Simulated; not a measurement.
# CdBiBrO2: a test of stability by relaxation

This session takes CdBiBrO2 and sets out to relax the cell and disturb the structure and relax it again.

Method: DFT PBEsol, scalar-relativistic, plane waves, PAW.

### 1 The starting structure

Symmetry: I4mm, No. 107, tetragonal system. Conventional cell: a = 3.973 Å, b = 3.973 Å, c = 12.685 Å, α = 90.00°, β = 90.00°, γ = 90.00°. Cd (site symmetry 4mm) has 4 O at 2.29 Å as nearest neighbours. Around Bi (site symmetry 4mm) lie 4 O at 2.26 Å. Br (site symmetry 4mm) has 4 Cd at 3.38 Å and 4 Bi at 3.60 Å as nearest neighbours. O (site symmetry 2mm) is surrounded by 2 Bi at 2.26 Å and 2 Cd at 2.29 Å.

Structure file:

```
CELL_PARAMETERS angstrom
-1.98666 1.98666 6.34233
1.98666 -1.98666 6.34233
1.98666 1.98666 -6.34233
ATOMIC_POSITIONS crystal
Cd 0.84095 0.84095 0.00000
Bi 0.16686 0.16686 0.00000
Br 0.48896 0.48896 0.00000
O 0.75162 0.25162 0.50000
O 0.25162 0.75162 0.50000
```

The structure comes from the Materials Project (structure only).

### 2 A first look at the start

File input.yaml:

```yaml
crystal:
  lattice:
    - [-1.986655, 1.986655, 6.342333]
    - [1.986655, -1.986655, 6.342333]
    - [1.986655, 1.986655, -6.342333]
  atoms:
    - { symbol: Cd, position: [0.840952, 0.840952, 0.0] }
    - { symbol: Bi, position: [0.166858, 0.166858, 0.0] }
    - { symbol: Br, position: [0.488956, 0.488956, 0.0] }
    - { symbol: O, position: [0.751617, 0.251617, 0.5] }
    - { symbol: O, position: [0.251617, 0.751617, 0.5] }
basis:
  ecutwfc: 420
kpoints:
  mp_grid: { grid: [6, 6, 6] }
hamiltonian:
  xc: pbesol
scf:
  occupations: { method: gaussian, width: 0.1 }
output:
  forces: true
  stress: true
  eigenvalues: true
```

Run with:

```console
> dft run input.yaml --threads 4 --pin off --max-ram 5120MiB --backend cpu --events-out ev --progress --plain --runs-dir out
```

The log of the run (excerpt; [...] marks lines left out):

```text
[...]
SCF converged after 7 iterations
Free energy (F): -24284.476019 eV
[...]
E sigma→0 (E₀):  -24284.476019 eV
Fermi energy:    8.036897 eV
[...]
--- Forces (eV/Å), atoms counted from 1 ---
  atom   1  Cd     0.00000000     0.00000000    -0.37201091
  atom   2  Bi    -0.00000000     0.00000000     0.41557926
  atom   3  Br     0.00000000     0.00000000    -0.09875660
  atom   4  O      0.00000000    -0.00000000     0.02760251
  atom   5  O      0.00000000    -0.00000000     0.02760251
[...]
--- Stress (GPa, compression-positive) ---
       -4.612515       0.000000      -0.000000
        0.000000      -4.612515       0.000000
       -0.000000       0.000000      -3.509763
  P = ⅓ Tr σ = -4.2449 GPa (-42.449 kbar)
--- Band table (eV; the first three rows and the last of 30) ---
[...]
```

It took 4.8 s on 4 threads of Arm Neoverse N1, shared host; peak memory 0.42 GiB.

The probe gives pressure -4.2 GPa, largest force 0.42 eV/Å, gap on this mesh 1.23 eV. The gap decides the next run's mesh: 10×10×10 points and a smearing of 0.02 eV.

### 3 Relaxing cell and atoms

input.yaml: that of step 2 with these lines changed.

```diff
@@ -14,3 +14,3 @@
 kpoints:
-  mp_grid: { grid: [6, 6, 6] }
+  mp_grid: { grid: [10, 10, 10] }
 hamiltonian:
@@ -18,3 +18,3 @@
 scf:
-  occupations: { method: gaussian, width: 0.1 }
+  occupations: { method: gaussian, width: 0.02 }
 output:
@@ -23 +23,6 @@
   eigenvalues: true
+relax:
+  adjacent_minimum: "off"
+  f_tol: 0.005
+  max_steps: 80
+  cell: { stress_tol: 0.05 }
```

Run with:

```console
> dft run input.yaml --threads 4 --pin off --max-ram 5120MiB --backend cpu --events-out ev --progress --plain --runs-dir out
```

The log of the run:

```text
Warning: RAYON_NUM_THREADS=4 ignored (pool sized by the plan → 4); use --threads N
basis.fft_grid_basis auto: the FFT boxes are laid along the combinations [[1, 0, 1], [0, 1, 1], [0, 0, 1]] of the cell's own vectors, 3.973, 3.973 and 6.937 Å long. The dense box has 27×27×48 points. Along the cell's own vectors, as sized, it would have 48×48×48, 3.16 times as many. Of the 8 symmetry operations that the crystal satisfies within crystal.symmetry.tolerance (time reversal apart; of a slab, those that keep its plane) the dense box along the cell's own vectors carries 8, and the one as laid loses 6 of those. basis.fft_grid_basis: typed keeps the cell's own vectors: state it where this run's energies or levels are differenced outside the engine with another run's, or held beside a run that keeps those vectors.
Engine: dft, aarch64-unknown-linux-gnu
Pseudopotentials: kind: paw
Pseudopotential: Cd, paw, valence charge 20, recommended cutoff 420 eV (normal), Cd.paw
Pseudopotential: Bi, paw, valence charge 15, recommended cutoff 420 eV (normal), Bi.paw
Pseudopotential: Br, paw, valence charge 7, recommended cutoff 420 eV (normal), Br.paw
Pseudopotential: O, paw, valence charge 6, recommended cutoff 420 eV (normal), O.paw
Functional definition: PBEsol
  exchange = pbesol_x
  correlation = pbesol_c
Crystal: 5 atoms, lattice volume = 100.128 Å³
Basis set: ecut = 420 eV, 1961 PW (Γ), FFT grids on a1+a3, a2+a3, a3, exchange–correlation on 54×54×96 points (8 copies of the dense FFT grid, shifted against one another)
Bands: 33, of which v1, the nominal top of the filled ones, is band 27 counted from 1 (26 counted from 0)
Symmetry: 8 space group operations
Space group: I4mm (ITA 107), of the structure as read, at distance tolerance 4.6e-5 Å
k-points: 102 of 1000 (time reversal used)
Non-local potential: Cd, projectors of the file, l = 0: 3, l = 1: 2, l = 2: 2, l = 3: 1
Non-local potential: Bi, projectors of the file, l = 0: 2, l = 1: 2, l = 2: 2, l = 3: 2
Non-local potential: Br, projectors of the file, l = 0: 2, l = 1: 2, l = 2: 2
Non-local potential: O, projectors of the file, l = 0: 2, l = 1: 2, l = 2: 1
PAW form: soft (Blöchl's): semilocal exchange-correlation on the pseudo side does not see the compensation charge
PAW frozen core: Cd, regenerated for the run's functional, and the local potential with it (the file was generated under x = pbe(κ = 0.804, μ = 0.2195149727645171), c = pbe(β = 0.06672455060314922))
PAW frozen core: Bi, regenerated for the run's functional, and the local potential with it (the file was generated under x = pbe(κ = 0.804, μ = 0.2195149727645171), c = pbe(β = 0.06672455060314922))
PAW frozen core: Br, regenerated for the run's functional, and the local potential with it (the file was generated under x = pbe(κ = 0.804, μ = 0.2195149727645171), c = pbe(β = 0.06672455060314922))
PAW frozen core: O, regenerated for the run's functional, and the local potential with it (the file was generated under x = pbe(κ = 0.804, μ = 0.2195149727645171), c = pbe(β = 0.06672455060314922))
PAW one-centre angular grid: Cd, 590 points (default); XC on 64 Gauss nodes
PAW one-centre angular grid: Bi, 590 points (default); XC on 64 Gauss nodes
PAW one-centre angular grid: Br, 110 points (default); XC on 64 Gauss nodes
PAW one-centre angular grid: O, 110 points (default); XC on 64 Gauss nodes
Initial density: superposition of atomic densities (neutral atoms: chi_scale 0, normalization atom), corrected by the library's trained network
Initial wavefunctions: pseudopotential atomic-orbital guess
Functional: x = pbesol(κ = 0.804, μ = 0.12345679012345678), c = pbesol(β = 0.046)
SCF iter   1: F=—  HF=-24284.500483 eV  |F-HF|=—  |Δ(HF+E_count)|=         —  Δρ=1.09e-2  dr2=1.09e-1  ethr=1.77e-3  ⟨swp⟩=6.7  Hψ=14033  notcnv=0
preconditioner: auto → Resta (q_TF=auto, 2.461 Å⁻¹)  ε∞=3.9  [insulator: Δε(μ)=1.078 eV  Ē_g=14.899 eV  σ=0.020 eV  W_gap=1.00  n_scr=32 (ndim 8)  ℏωp=25.2 eV  f_vac=0.005  D(μ)=0.00/eV (n_scr^D=0)  ε∞_Penn≈3.9]
SCF iter   2: F=—  HF=-24284.479566 eV  |F-HF|=—  |Δ(HF+E_count)|=   2.09e-2  Δρ=3.84e-3  dr2=1.63e-2  ethr=2.01e-4  ⟨swp⟩=2.4  Hψ=5970  notcnv=0  defer=185
SCF iter   3: F=—  HF=-24284.476409 eV  |F-HF|=—  |Δ(HF+E_count)|=   3.16e-3  Δρ=7.53e-4  dr2=5.56e-4  ethr=3.03e-5  ⟨swp⟩=2.2  Hψ=5037  notcnv=0  defer=192
SCF iter   4: F=—  HF=-24284.476394 eV  |F-HF|=—  |Δ(HF+E_count)|=   1.45e-5  Δρ=2.51e-4  dr2=6.15e-5  ethr=1.03e-6  ⟨swp⟩=2.6  Hψ=5736  notcnv=0  defer=192
SCF iter   5: F=—  HF=-24284.476424 eV  |F-HF|=—  |Δ(HF+E_count)|=   3.02e-5  Δρ=5.25e-5  dr2=3.88e-6  ethr=1.14e-7  ⟨swp⟩=2.2  Hψ=5637  notcnv=0  defer=192
SCF iter   6: F=—  HF=-24284.476426 eV  |F-HF|=—  |Δ(HF+E_count)|=   2.06e-6  Δρ=1.08e-5  dr2=1.60e-7  ethr=7.19e-9  ⟨swp⟩=2.0  Hψ=4476  notcnv=0  defer=192
SCF iter   7: F=-24284.476427 eV  HF=-24284.476427 eV  |F-HF|=1.36e-9  |Δ(HF+E_count)|=   5.52e-8  Δρ=2.48e-6  dr2=8.28e-9  ethr=1.85e-10  ⟨swp⟩=10.0  Hψ=16261  notcnv=0
SCF 1 converged in 7 iterations: F = -24284.476427 eV  dr2 = 8.28e-9
relax step   1: F+E_penalty+E_count = -24284.47642654 eV  Δ(F+E_penalty+E_count) = +0.000e0 eV  max|allowed force component| = 4.157e-1 eV/Å  Δτ_max = 0.0000 Å  P = -4.247 GPa  Ω = 100.128 Å³  (7 SCF iters, dr2 threshold 1.00e-7 eV, accepted)
Crystal: 5 atoms, lattice volume = 93.722 Å³
Basis set: ecut = 420 eV, 1889 PW (Γ), FFT grids on a1+a3, a2+a3, a3, exchange–correlation on 54×54×96 points (8 copies of the dense FFT grid, shifted against one another)
Initial density: handed on by an earlier stage of this run
Initial wavefunctions: those handed on with the density
iter 1 solved again at ethr=5.82e-5 eV; its pass at ethr=3.10e-3 eV (dr2=3.14e-2 eV) is discarded
SCF iter   1: F=—  HF=-24284.574444 eV  |F-HF|=—  |Δ(HF+E_count)|=         —  Δρ=5.28e-3  dr2=3.12e-2  ethr=5.82e-5  ⟨swp⟩=2.5  Hψ=18877  notcnv=0
preconditioner: auto → Resta (q_TF=auto, 2.489 Å⁻¹)  ε∞=3.9  [insulator: Δε(μ)=1.344 eV  Ē_g=15.270 eV  σ=0.020 eV  W_gap=1.00  n_scr=24 (ndim 8)  ℏωp=26.0 eV  f_vac=0.002  D(μ)=0.00/eV (n_scr^D=0)  ε∞_Penn≈3.9]
SCF iter   2: F=—  HF=-24284.565917 eV  |F-HF|=—  |Δ(HF+E_count)|=   8.53e-3  Δρ=2.39e-3  dr2=7.14e-3  ethr=5.78e-5  ⟨swp⟩=2.0  Hψ=5258  notcnv=0
SCF iter   3: F=—  HF=-24284.564008 eV  |F-HF|=—  |Δ(HF+E_count)|=   1.91e-3  Δρ=6.14e-4  dr2=4.81e-4  ethr=1.32e-5  ⟨swp⟩=2.1  Hψ=6219  notcnv=0
SCF iter   4: F=—  HF=-24284.563930 eV  |F-HF|=—  |Δ(HF+E_count)|=   7.78e-5  Δρ=2.62e-4  dr2=5.94e-5  ethr=8.91e-7  ⟨swp⟩=2.7  Hψ=6281  notcnv=0
SCF iter   5: F=—  HF=-24284.563921 eV  |F-HF|=—  |Δ(HF+E_count)|=   9.43e-6  Δρ=7.86e-5  dr2=4.16e-6  ethr=1.10e-7  ⟨swp⟩=2.0  Hψ=5883  notcnv=0
SCF iter   6: F=—  HF=-24284.563922 eV  |F-HF|=—  |Δ(HF+E_count)|=   1.55e-6  Δρ=2.94e-5  dr2=6.78e-7  ethr=9.26e-10  ⟨swp⟩=8.0  Hψ=17702  notcnv=0
SCF iter   7: F=-24284.563922 eV  HF=-24284.563922 eV  |F-HF|=7.82e-9  |Δ(HF+E_count)|=   6.83e-8  Δρ=5.89e-6  dr2=3.20e-8  ethr=9.26e-10  ⟨swp⟩=5.8  Hψ=13530  notcnv=0
SCF 2 converged in 7 iterations: F = -24284.563922 eV  dr2 = 3.20e-8
relax step   2: F+E_penalty+E_count = -24284.56392218 eV  Δ(F+E_penalty+E_count) = -8.750e-2 eV  max|allowed force component| = 1.880e-1 eV/Å  Δτ_max = 0.0231 Å  P = +0.688 GPa  Ω = 93.722 Å³  energy of the carried Pulay correction = +1.172e-2 eV  (7 SCF iters, dr2 threshold 5.00e-7 eV, accepted)
Crystal: 5 atoms, lattice volume = 93.582 Å³
iter 1 solved again at ethr=8.55e-6 eV; its pass at ethr=3.10e-3 eV (dr2=4.62e-3 eV) is discarded
SCF iter   1: F=—  HF=-24284.569420 eV  |F-HF|=—  |Δ(HF+E_count)|=         —  Δρ=2.57e-3  dr2=4.67e-3  ethr=8.55e-6  ⟨swp⟩=2.3  Hψ=17252  notcnv=0
preconditioner: auto → Resta (q_TF=auto, 2.489 Å⁻¹)  ε∞=3.9  [insulator: Δε(μ)=1.187 eV  Ē_g=15.194 eV  σ=0.020 eV  W_gap=1.00  n_scr=24 (ndim 8)  ℏωp=26.0 eV  f_vac=0.004  D(μ)=0.00/eV (n_scr^D=0)  ε∞_Penn≈3.9]
SCF iter   2: F=—  HF=-24284.568087 eV  |F-HF|=—  |Δ(HF+E_count)|=   1.33e-3  Δρ=1.14e-3  dr2=7.54e-4  ethr=8.55e-6  ⟨swp⟩=2.0  Hψ=5377  notcnv=0
SCF iter   3: F=—  HF=-24284.567865 eV  |F-HF|=—  |Δ(HF+E_count)|=   2.22e-4  Δρ=2.28e-4  dr2=2.84e-5  ethr=1.40e-6  ⟨swp⟩=2.9  Hψ=6272  notcnv=0
SCF iter   4: F=—  HF=-24284.567872 eV  |F-HF|=—  |Δ(HF+E_count)|=   7.17e-6  Δρ=6.48e-5  dr2=4.45e-6  ethr=5.25e-8  ⟨swp⟩=2.0  Hψ=5422  notcnv=0
iter 5 did not close the SCF: its close was put off for the readings that it lacked (scf_convergence_deferred on its scf_iter line)
SCF iter   5: F=-24284.567871 eV  HF=-24284.567871 eV  |F-HF|=1.10e-7  |Δ(HF+E_count)|=   1.03e-6  Δρ=1.68e-5  dr2=4.43e-7  ethr=8.25e-9  ⟨swp⟩=2.0  Hψ=5830  notcnv=0
SCF iter   6: F=-24284.567871 eV  HF=-24284.567871 eV  |F-HF|=1.15e-8  |Δ(HF+E_count)|=   3.96e-8  Δρ=5.57e-6  dr2=2.30e-8  ethr=8.20e-10  ⟨swp⟩=3.2  Hψ=12974  notcnv=0
SCF 3 converged in 6 iterations: F = -24284.567871 eV  dr2 = 2.30e-8
relax step   3: F+E_penalty+E_count = -24284.56787134 eV  Δ(F+E_penalty+E_count) = -3.949e-3 eV  max|allowed force component| = 1.262e-1 eV/Å  Δτ_max = 0.0257 Å  P = -0.068 GPa  Ω = 93.582 Å³  energy of the carried Pulay correction = +1.199e-2 eV  (6 SCF iters, dr2 threshold 5.00e-7 eV, accepted)
[... 13 lines left out ...]
relax step   4: F+E_penalty+E_count = -24284.56812382 eV  Δ(F+E_penalty+E_count) = -2.525e-4 eV  max|allowed force component| = 1.751e-2 eV/Å  Δτ_max = 0.0063 Å  P = -0.035 GPa  Ω = 93.749 Å³  energy of the carried Pulay correction = +1.167e-2 eV  (6 SCF iters, dr2 threshold 5.00e-7 eV, accepted)
[... 11 lines left out ...]
relax step   5: F+E_penalty+E_count = -24284.56831320 eV  Δ(F+E_penalty+E_count) = -1.894e-4 eV  max|allowed force component| = 4.258e-3 eV/Å  Δτ_max = 0.0027 Å  P = -0.001 GPa  Ω = 93.679 Å³  energy of the carried Pulay correction = +1.180e-2 eV  (6 SCF iters, dr2 threshold 1.92e-8 eV, accepted)
[... 10 lines left out ...]
relax step   6: F+E_penalty+E_count = -24284.55950742 eV  Δ(F+E_penalty+E_count) = +8.806e-3 eV  max|allowed force component| = 3.921e-3 eV/Å  Δτ_max = 0.0000 Å  P = -0.143 GPa  Ω = 93.679 Å³  stress off target by 1.49e-1 GPa  SCF on the basis re-selected at this cell (its energy is not comparable with the rows above)  (6 SCF iters)
[... 13 lines left out ...]
relax step   7: F+E_penalty+E_count = -24284.56010677 eV  Δ(F+E_penalty+E_count) = -5.993e-4 eV  max|allowed force component| = 2.471e-3 eV/Å  Δτ_max = 0.0037 Å  P = +0.009 GPa  Ω = 93.425 Å³  energy of the carried Pulay correction = +4.840e-4 eV  (6 SCF iters, dr2 threshold 5.58e-8 eV, accepted)
iter 1 solved again at ethr=8.45e-8 eV; its pass at ethr=3.10e-3 eV (dr2=4.56e-5 eV) is discarded
SCF iter   1: F=—  HF=-24284.559596 eV  |F-HF|=—  |Δ(HF+E_count)|=         —  Δρ=1.68e-5  dr2=4.50e-8  ethr=8.45e-8  ⟨swp⟩=4.9  Hψ=25549  notcnv=0
preconditioner: auto → Resta (q_TF=auto, 2.490 Å⁻¹)  ε∞=3.9  [insulator: Δε(μ)=1.232 eV  Ē_g=15.217 eV  σ=0.020 eV  W_gap=1.00  n_scr=24 (ndim 8)  ℏωp=26.1 eV  f_vac=0.004  D(μ)=0.00/eV (n_scr^D=0)  ε∞_Penn≈3.9]
SCF iter   2: F=—  HF=-24284.559609 eV  |F-HF|=—  |Δ(HF+E_count)|=   1.31e-5  Δρ=7.86e-6  dr2=7.40e-9  ethr=8.33e-11  ⟨swp⟩=3.1  Hψ=7305  notcnv=0
SCF iter   3: F=—  HF=-24284.559609 eV  |F-HF|=—  |Δ(HF+E_count)|=   1.17e-8  Δρ=1.48e-6  dr2=3.48e-10  ethr=1.37e-11  ⟨swp⟩=2.0  Hψ=5202  notcnv=0
iter 4 did not close the SCF: its close was put off for the readings that it lacked (scf_convergence_deferred on its scf_iter line)
SCF iter   4: F=-24284.559609 eV  HF=-24284.559609 eV  |F-HF|=2.18e-11  |Δ(HF+E_count)|=  4.80e-10  Δρ=2.02e-7  dr2=2.15e-11  ethr=1.00e-12  ⟨swp⟩=3.0  Hψ=6873  notcnv=0
iter 5 did not close the SCF: its close was put off for the readings that it lacked (scf_convergence_deferred on its scf_iter line)
SCF iter   5: F=-24284.559609 eV  HF=-24284.559609 eV  |F-HF|=0.00e0  |Δ(HF+E_count)|=  7.28e-12  Δρ=4.02e-8  dr2=1.42e-12  ethr=1.00e-12  ⟨swp⟩=1.0  Hψ=3366  notcnv=0
iter 6 did not close the SCF: its close was put off for the readings that it lacked (scf_convergence_deferred on its scf_iter line)
SCF iter   6: F=-24284.559609 eV  HF=-24284.559609 eV  |F-HF|=3.64e-12  |Δ(HF+E_count)|=  3.64e-12  Δρ=1.29e-8  dr2=2.14e-13  ethr=1.00e-12  ⟨swp⟩=1.0  Hψ=3366  notcnv=0
iter 7 did not close the SCF: its close was put off for the readings that it lacked (scf_convergence_deferred on its scf_iter line)
SCF iter   7: F=-24284.559609 eV  HF=-24284.559609 eV  |F-HF|=0.00e0  |Δ(HF+E_count)|=  3.64e-12  Δρ=2.17e-9  dr2=7.86e-15  ethr=1.00e-12  ⟨swp⟩=1.0  Hψ=3366  notcnv=0
SCF iter   8: F=-24284.559609 eV  HF=-24284.559609 eV  |F-HF|=7.28e-12  |Δ(HF+E_count)|=    0.00e0  Δρ=8.09e-10  dr2=5.40e-16  ethr=1.00e-12  ⟨swp⟩=2.0  Hψ=8384  notcnv=0
SCF 8 converged in 8 iterations: F = -24284.559609 eV  dr2 = 5.40e-16
relax step   8: F+E_penalty+E_count = -24284.55960884 eV  Δ(F+E_penalty+E_count) = +4.979e-4 eV  max|allowed force component| = 2.505e-3 eV/Å  Δτ_max = 0.0000 Å  P = +0.004 GPa  Ω = 93.425 Å³  stress off target by 8.16e-3 GPa  SCF on the basis re-selected at this cell (its energy is not comparable with the rows above)  (8 SCF iters)
basis re-selected at this cell: Δ(F+E_penalty+E_count) = +4.979e-4 eV, ΔP = -0.004 GPa vs the last step (what re-selecting the basis moved, of the pressure what is left beyond the Pulay correction that the steps carried, after the strain that the cell walked since its last selection, with what the two solves' SCF thresholds leave and, on support functions, any second-order correction that the steps lacked; it is no measure of the basis error at this ecutwfc). This SCF's stress stands 8.16e-3 GPa from its target on what of the cell is left free (relax.cell.stress_tol is 5.00e-2 GPa) and its largest allowed force component is 2.50e-3 eV/Å (relax.f_tol is 5.00e-3 eV/Å): within both
SCF converged after 8 iterations
Free energy (F): -24284.559609 eV
Harris-Foulkes:  -24284.559609 eV  (|F-HF|=7.28e-12)
Internal energy: -24284.559609 eV  (E = F + TS)
E sigma→0 (E₀):  -24284.559609 eV
Fermi energy:    9.075253 eV
--- Per-component energies (eV) ---
  E_band       = -558.862220
  E_kinetic    = 1288.691988
  E_local      = -6783.859843  (includes V_loc(G=0)·N_el)
  E_nonlocal   = 772.651849
  E_hartree    = 2866.564662
  E_xc         = -731.951821
  E_vxc        = -654.652431  (∫ρ·V_xc dr)
  E_paw        = -17033.810024  (= ΣΔE_a)
  E_vpaw       = -914.827435  (= ΣTr[D̂ρ^β])
  E_aug_tail   = 0.004327  (compensation charges beyond the density's cutoff)
  E_ewald      = -4663.445304
  E_core_change = 0.594558  (= ΣΔE_core)
  E_smearing   = -0.000000  (= −TS)
  E_closure    = -0.000000  (closes the sum)
  Σ components = -24284.559609   (vs F -24284.559609, Δ=0.00e0)
--- Forces (eV/Å), atoms counted from 1 ---
  atom   1  Cd     0.00000000    -0.00000000     0.00178507
  atom   2  Bi    -0.00000000     0.00000000    -0.00214853
  atom   3  Br    -0.00000000     0.00000000     0.00250461
  atom   4  O      0.00000000     0.00000000    -0.00107051
  atom   5  O      0.00000000     0.00000000    -0.00107051
  max |Σ_I F_I| component: 1.37e-7 eV/Å
--- Stress (GPa, compression-positive) ---
        0.008161       0.000000      -0.000000
        0.000000       0.008161      -0.000000
        0.000000      -0.000000      -0.003379
  P = ⅓ Tr σ = 0.0043 GPa (0.043 kbar)
--- Band table (eV; the first three rows and the last of 102) ---
  k-point 0: bands = ["-92.1312", "-53.3142", "-53.2189", "-53.2189", "-13.7117", "-13.5064", "-13.4978", "-13.4978", "-13.4099", "-9.8655", "-7.5524", "-5.5184", "-0.2753", "1.2086", "1.2086", "1.7206", "1.7658", "1.8723", "4.4607", "4.4607", "5.5485", "7.0003", "7.0127", "7.0127", "7.4467", "7.5689", "7.5689", "10.1371", "12.2953", "14.3740", "14.3740", "14.6958", "15.7736"]
  k-point 1: bands = ["-92.1312", "-53.3142", "-53.2190", "-53.2190", "-13.6974", "-13.5233", "-13.4991", "-13.4894", "-13.4132", "-9.7495", "-7.6370", "-5.4812", "-0.3315", "1.2177", "1.2437", "1.7121", "1.7745", "1.8387", "4.1287", "4.6651", "5.4291", "6.6254", "6.8626", "7.0534", "7.4515", "7.5620", "7.6547", "10.7335", "12.0874", "14.1649", "14.2085", "15.0806", "16.2772"]
  k-point 2: bands = ["-92.1312", "-53.3141", "-53.2192", "-53.2192", "-13.6633", "-13.5551", "-13.4977", "-13.4781", "-13.4223", "-9.4274", "-7.8516", "-5.3853", "-0.6260", "1.2714", "1.3216", "1.6126", "1.7982", "1.8649", "3.8939", "4.9639", "5.2249", "5.9606", "6.0153", "7.1521", "7.2924", "7.8156", "7.9134", "11.7295", "11.8724", "13.5656", "13.7108", "16.2216", "17.0782"]
  k-point 101: bands = ["-92.1312", "-53.3142", "-53.2189", "-53.2189", "-13.7117", "-13.5064", "-13.4978", "-13.4978", "-13.4099", "-9.8534", "-7.5523", "-5.5841", "-0.0346", "1.2227", "1.2227", "1.6073", "1.7227", "1.8723", "4.3478", "4.3478", "5.1784", "7.1686", "7.1686", "7.4523", "7.6377", "7.6377", "7.7981", "9.6908", "12.0476", "13.8623", "13.8623", "15.3944", "15.4845"]
--- Relaxed structure (6 steps of the walk, 6 accepted, 2 SCFs on fresh bases) ---
  F+E_penalty+E_count = -24284.55960884 eV   max|allowed force component| = 2.505e-3 eV/Å   (the final SCF, on the basis selected at the relaxed cell)
  cell:  # Å, volume = 93.4251 Å³
    - [-1.946769306971525, 1.946769306971525, 6.162748029301226]
    - [1.946769306971525, -1.946769306971525, 6.162748029301226]
    - [1.946769306971525, 1.946769306971525, -6.162748029301226]
  atoms:
    - { symbol: Cd, position: [0.8445827969592384, 0.8445827969592384, -1.928185643701428e-35] }
    - { symbol: Bi, position: [0.16541429662187376, 0.16541429662187376, 2.6012808436154975e-33] }
    - { symbol: Br, position: [0.48492145127159125, 0.48492145127159125, 7.734793906205956e-34] }
    - { symbol: O, position: [0.7525407275736484, 0.2525407275736482, 0.5000000000000001] }
    - { symbol: O, position: [0.2525407275736482, 0.7525407275736484, 0.5000000000000001] }
```

Wall time 2.3 min (4 threads of Arm Neoverse N1, shared host); peak memory 0.6 GiB.

Relaxation path:

```
step  E - E(step 1) (eV/cell)  largest force component (eV/Å)  pressure (GPa)  volume (Å³)
   1                   0.0000                          0.4157           -4.25       100.13
   2                  -0.0875                          0.1880            0.69        93.72
   3                  -0.0914                          0.1262           -0.07        93.58
   4                  -0.0917                          0.0175           -0.03        93.75
   5                  -0.0919                          0.0043            0.00        93.68
   6                  -0.0831                          0.0039           -0.14        93.68
   7                  -0.0837                          0.0025            0.01        93.43
   8                  -0.0832                          0.0025            0.00        93.43
```

Step 1 is the start. Steps 6, 8 each repeat the geometry before them on a plane-wave basis chosen anew, so the energy can jump there without any move.

Lengths and angles in the start's conventional setting:

|  | before | after | change |
| --- | --- | --- | --- |
| a (Å) | 3.973 | 3.894 | -2.0 % |
| b (Å) | 3.973 | 3.894 | -2.0 % |
| c (Å) | 12.685 | 12.325 | -2.8 % |
| volume (Å³/atom) | 20.03 | 18.69 | -6.7 % |
| shortest distance (Å) | 2.259 | 2.223 | -1.6 % |
| space group (0.01 Å) | I4mm | I4mm | same |

Forces and stress were held to the start's 8 operations: a distortion of lower symmetry was not tested.

[end of part 1 of 2]
